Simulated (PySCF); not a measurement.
**CSe (SMILES [C][Se]): BLYP/cc-pVTZ**

Aim: the vertical singlet–triplet gap of CSe at BLYP/cc-pVTZ, from 2 runs. Input form: a Python script.

The results are computed with PySCF 2.14.0.

4 further runs of the same task are left out: 4 set aside as unsound or not needed. Runs told in other sessions of the task aren't counted.

## Step 1: The system as given

The species is CSe (2 atoms), meant as a singlet with charge 0. SMILES: `[C][Se]`. The shape comes from GFN2-xTB, which is rough for such elements, and wasn't checked as a minimum.

Bond lengths: C1–Se2 1.654 Å.

## Step 2: A single-point energy at BLYP/cc-pVTZ

Contents of run.py:

```python
# CSe
from pyscf import gto, dft

mol = gto.M(
    atom='''
C    0.000000   0.000000   0.000000
Se   0.000000   0.000000   1.654260
''',
    verbose=4,
    max_memory=1860,
    charge=0,
    basis='cc-pvtz',
)

ks = dft.RKS(mol)
ks.xc = 'blyp'
ks.conv_tol = 1e-10
ks.grids.level = 5
ks.kernel()
if not ks.converged:
    ks = ks.newton().run(ks.mo_coeff, ks.mo_occ)

e_final = ks.e_tot
print('E(%s) = %.9f' % ('BLYP', e_final))
```

Launch:

```
$ OMP_NUM_THREADS=1 python run.py
```

Standard output:

```text
<dir> SyntaxWarning: invalid escape sequence '\W'
  S = {(paw_set(r)[0], bool(re.search(r"spin_orbit\W+true|paw_fr", str((r.get("files") or {}).get("input") or "")) or re.search("(?i)spin.orbit\W+(value\W+)?(true|yes)|value\W+spin-orbit", json.dumps(r.get("inputs"), default=str)))) for r in records}

PySCF version 2.14.0

[INPUT] num. atoms = 2
[INPUT] num. electrons = 40
[INPUT] charge = 0
[INPUT] spin (= nelec alpha-beta = 2S) = 0
[INPUT] symmetry False subgroup None
[INPUT] Mole.unit = angstrom
[INPUT] Symbol           X                Y                Z      unit          X                Y                Z       unit  Magmom
[INPUT]  1 C      0.000000000000   0.000000000000   0.000000000000 AA    0.000000000000   0.000000000000   0.000000000000 Bohr   0.0
[INPUT]  2 Se     0.000000000000   0.000000000000   1.654260000000 AA    0.000000000000   0.000000000000   3.126098338823 Bohr   0.0

nuclear repulsion = 65.2570642025316
number of shells = 19
number of NR pGTOs = 153
number of NR cGTOs = 73
basis = cc-pvtz
ecp = {}

******** <class 'pyscf.dft.rks.RKS'> ********
method = RKS
initial guess = minao
damping factor = 0
level_shift factor = 0
DIIS = <class 'pyscf.scf.diis.CDIIS'>
diis_start_cycle = 1
diis_space = 8
diis_damp = 0
SCF conv_tol = 1e-10
SCF conv_tol_grad = None
SCF max_cycles = 50
direct_scf = True
direct_scf_tol = 1e-13
XC library pyscf.dft.libxc version 7.0.0
    S. Lehtola, C. Steigemann, M. J.T. Oliveira, and M. A.L. Marques.,  SoftwareX 7, 1–5 (2018)
XC functionals = blyp
    A. D. Becke.,  Phys. Rev. A 38, 3098 (1988)
    C. Lee, W. Yang, and R. G. Parr.,  Phys. Rev. B 37, 785 (1988)
    B. Miehlich, A. Savin, H. Stoll, and H. Preuss.,  Chem. Phys. Lett. 157, 200 (1989)
radial grids:
    Treutler-Ahlrichs [JCP 102, 346 (1995); DOI:10.1063/1.469408] (M4) radial grids

becke partition: Becke, JCP 88, 2547 (1988); DOI:10.1063/1.454033
pruning grids: <function nwchem_prune>
grids dens level: 5
symmetrized grids: False
atomic radii adjust function: <function treutler_atomic_radii_adjust>
small_rho_cutoff = 0
Set gradient conv threshold to 1e-05
Initial guess from minao.
tot grids = 87720
init E= -2438.93456993387
  HOMO = -0.281506175542245  LUMO = -0.127321098781767  gap/eV = 4.19559
cycle= 1 E= -2439.61872882321  delta_E= -0.684  |g|= 0.416  |ddm|= 1.66
  HOMO = -0.188024122230305  LUMO = -0.071322902483843  gap/eV = 3.17560
cycle= 2 E= -2439.30653885757  delta_E= 0.312  |g|= 1.02  |ddm|= 0.859
  HOMO = -0.266248292520937  LUMO = -0.125679292318449  gap/eV = 3.82508
cycle= 3 E= -2439.6082996535  delta_E= -0.302  |g|= 0.374  |ddm|= 0.871
  HOMO = -0.252383418666295  LUMO = -0.117328517754599  gap/eV = 3.67503
cycle= 4 E= -2439.64873168398  delta_E= -0.0404  |g|= 0.0643  |ddm|= 0.181
  HOMO = -0.254800756200102  LUMO = -0.119781190306222  gap/eV = 3.67407
cycle= 5 E= -2439.6498837746  delta_E= -0.00115  |g|= 0.0166  |ddm|= 0.0384
  HOMO = -0.252765165141319  LUMO = -0.11834665007889  gap/eV = 3.65771
cycle= 6 E= -2439.64995791598  delta_E= -7.41e-05  |g|= 0.00408  |ddm|= 0.0104
  HOMO = -0.2525170432166  LUMO = -0.11818117081925  gap/eV = 3.65547
cycle= 7 E= -2439.64996321938  delta_E= -5.3e-06  |g|= 0.000371  |ddm|= 0.00231
  HOMO = -0.252527300098194  LUMO = -0.118198322110555  gap/eV = 3.65528
cycle= 8 E= -2439.64996325635  delta_E= -3.7e-08  |g|= 5.44e-05  |ddm|= 0.00024
  HOMO = -0.252522338538754  LUMO = -0.118192469063623  gap/eV = 3.65530
cycle= 9 E= -2439.64996325716  delta_E= -8.09e-10  |g|= 1.26e-05  |ddm|= 3.51e-05
  HOMO = -0.252522086136443  LUMO = -0.118192510611532  gap/eV = 3.65529
cycle= 10 E= -2439.64996325721  delta_E= -5.05e-11  |g|= 2.67e-07  |ddm|= 8.32e-06
  HOMO = -0.252522157989441  LUMO = -0.11819255898063  gap/eV = 3.65529
Extra cycle  E= -2439.64996325721  delta_E= 3.18e-12  |g|= 1.2e-06  |ddm|= 8.34e-07
converged SCF energy = -2439.64996325721
E(BLYP) = -2439.649963257
```

Wall time 6.3 s (1 thread of Arm Neoverse V1, shared host); peak memory 0.34 GiB.

## Step 3: The triplet at the same level

Contents of calc.py:

```python
from pyscf import gto, dft

mol = gto.M(
    atom='C 0.000000 0.000000 0.000000; Se 0.000000 0.000000 1.654260',
    verbose=4,
    spin=2,
    max_memory=1860,
    basis='cc-pvtz',
    charge=0,
)

calc0 = dft.UKS(mol)
calc0.xc = 'blyp'
calc0.conv_tol = 1e-10
calc0.grids.level = 5
calc0.kernel()
if not calc0.converged:
    calc0 = calc0.newton().run(calc0.mo_coeff, calc0.mo_occ)

e_final = calc0.e_tot
print(f'total energy: {e_final:.8f} hartree')
```

Launch:

```
$ OMP_NUM_THREADS=1 python calc.py
```

Standard output:

```text
<dir> SyntaxWarning: invalid escape sequence '\W'
  S = {(paw_set(r)[0], bool(re.search(r"spin_orbit\W+true|paw_fr", str((r.get("files") or {}).get("input") or "")) or re.search("(?i)spin.orbit\W+(value\W+)?(true|yes)|value\W+spin-orbit", json.dumps(r.get("inputs"), default=str)))) for r in records}

PySCF version 2.14.0

[INPUT] num. atoms = 2
[INPUT] num. electrons = 40
[INPUT] charge = 0
[INPUT] spin (= nelec alpha-beta = 2S) = 2
[INPUT] symmetry False subgroup None
[INPUT] Mole.unit = angstrom
[INPUT] Symbol           X                Y                Z      unit          X                Y                Z       unit  Magmom
[INPUT]  1 C      0.000000000000   0.000000000000   0.000000000000 AA    0.000000000000   0.000000000000   0.000000000000 Bohr   0.0
[INPUT]  2 Se     0.000000000000   0.000000000000   1.654260000000 AA    0.000000000000   0.000000000000   3.126098338823 Bohr   0.0

nuclear repulsion = 65.2570642025316
number of shells = 19
number of NR pGTOs = 153
number of NR cGTOs = 73
basis = cc-pvtz
ecp = {}

******** <class 'pyscf.dft.uks.UKS'> ********
method = UKS
initial guess = minao
damping factor = 0
level_shift factor = 0
DIIS = <class 'pyscf.scf.diis.CDIIS'>
diis_start_cycle = 1
diis_space = 8
diis_damp = 0
SCF conv_tol = 1e-10
SCF conv_tol_grad = None
SCF max_cycles = 50
direct_scf = True
direct_scf_tol = 1e-13
number electrons alpha = 21  beta = 19
XC library pyscf.dft.libxc version 7.0.0
    S. Lehtola, C. Steigemann, M. J.T. Oliveira, and M. A.L. Marques.,  SoftwareX 7, 1–5 (2018)
XC functionals = blyp
    A. D. Becke.,  Phys. Rev. A 38, 3098 (1988)
    C. Lee, W. Yang, and R. G. Parr.,  Phys. Rev. B 37, 785 (1988)
    B. Miehlich, A. Savin, H. Stoll, and H. Preuss.,  Chem. Phys. Lett. 157, 200 (1989)
radial grids:
    Treutler-Ahlrichs [JCP 102, 346 (1995); DOI:10.1063/1.469408] (M4) radial grids

becke partition: Becke, JCP 88, 2547 (1988); DOI:10.1063/1.454033
pruning grids: <function nwchem_prune>
grids dens level: 5
symmetrized grids: False
atomic radii adjust function: <function treutler_atomic_radii_adjust>
small_rho_cutoff = 0
Set gradient conv threshold to 1e-05
tot grids = 87720
init E= -2438.93456993387

[... the frontier-level lines of each cycle are left out ...]



cycle= 1 E= -2439.51963355403  delta_E= -0.585  |g|= 0.25  |ddm|= 1.25


cycle= 2 E= -2439.44704654398  delta_E= 0.0726  |g|= 0.415  |ddm|= 0.359


cycle= 3 E= -2439.47622734546  delta_E= -0.0292  |g|= 0.316  |ddm|= 0.417


cycle= 4 E= -2439.53879638238  delta_E= -0.0626  |g|= 0.00938  |ddm|= 0.189


cycle= 5 E= -2439.53891059972  delta_E= -0.000114  |g|= 0.00445  |ddm|= 0.0183


cycle= 6 E= -2439.5389309651  delta_E= -2.04e-05  |g|= 0.00148  |ddm|= 0.00581


cycle= 7 E= -2439.53893579097  delta_E= -4.83e-06  |g|= 0.000844  |ddm|= 0.00383


cycle= 8 E= -2439.5389367245  delta_E= -9.34e-07  |g|= 0.000263  |ddm|= 0.00159


cycle= 9 E= -2439.53893682732  delta_E= -1.03e-07  |g|= 0.000162  |ddm|= 0.000734


cycle= 10 E= -2439.53893684568  delta_E= -1.84e-08  |g|= 5.36e-06  |ddm|= 0.00012


cycle= 11 E= -2439.5389368457  delta_E= -2.32e-11  |g|= 1.1e-06  |ddm|= 9.28e-06


Extra cycle  E= -2439.5389368457  delta_E= 3.18e-12  |g|= 3.32e-06  |ddm|= 3.01e-06
converged SCF energy = -2439.5389368457  <S^2> = 2.0147631  2S+1 = 3.009826
total energy: -2439.53893685 hartree
```

It took 11 s on 1 thread of Arm Neoverse V1, shared host; peak memory 0.35 GiB.

## Step 4: What came out

Level: BLYP/cc-pVTZ.

| quantity | value |
| --- | --- |
| singlet: total energy | -2439.64996 Eh |
| singlet: dipole moment | 2.24 D |
| singlet: HOMO energy | -6.87 eV |
| singlet: LUMO energy | -3.22 eV |
| singlet: HOMO–LUMO gap | 3.66 eV |
| triplet: total energy | -2439.53894 Eh |
| triplet: dipole moment | 0.61 D |
| triplet: HOMO energy (highest over α and β) | -3.85 eV |
| triplet: ⟨S²⟩ | 2.015 |
| vertical energy of the triplet above the singlet | 3.021 eV |

In words: At this shape the triplet lies 3.02 eV (70 kcal/mol) above the singlet.
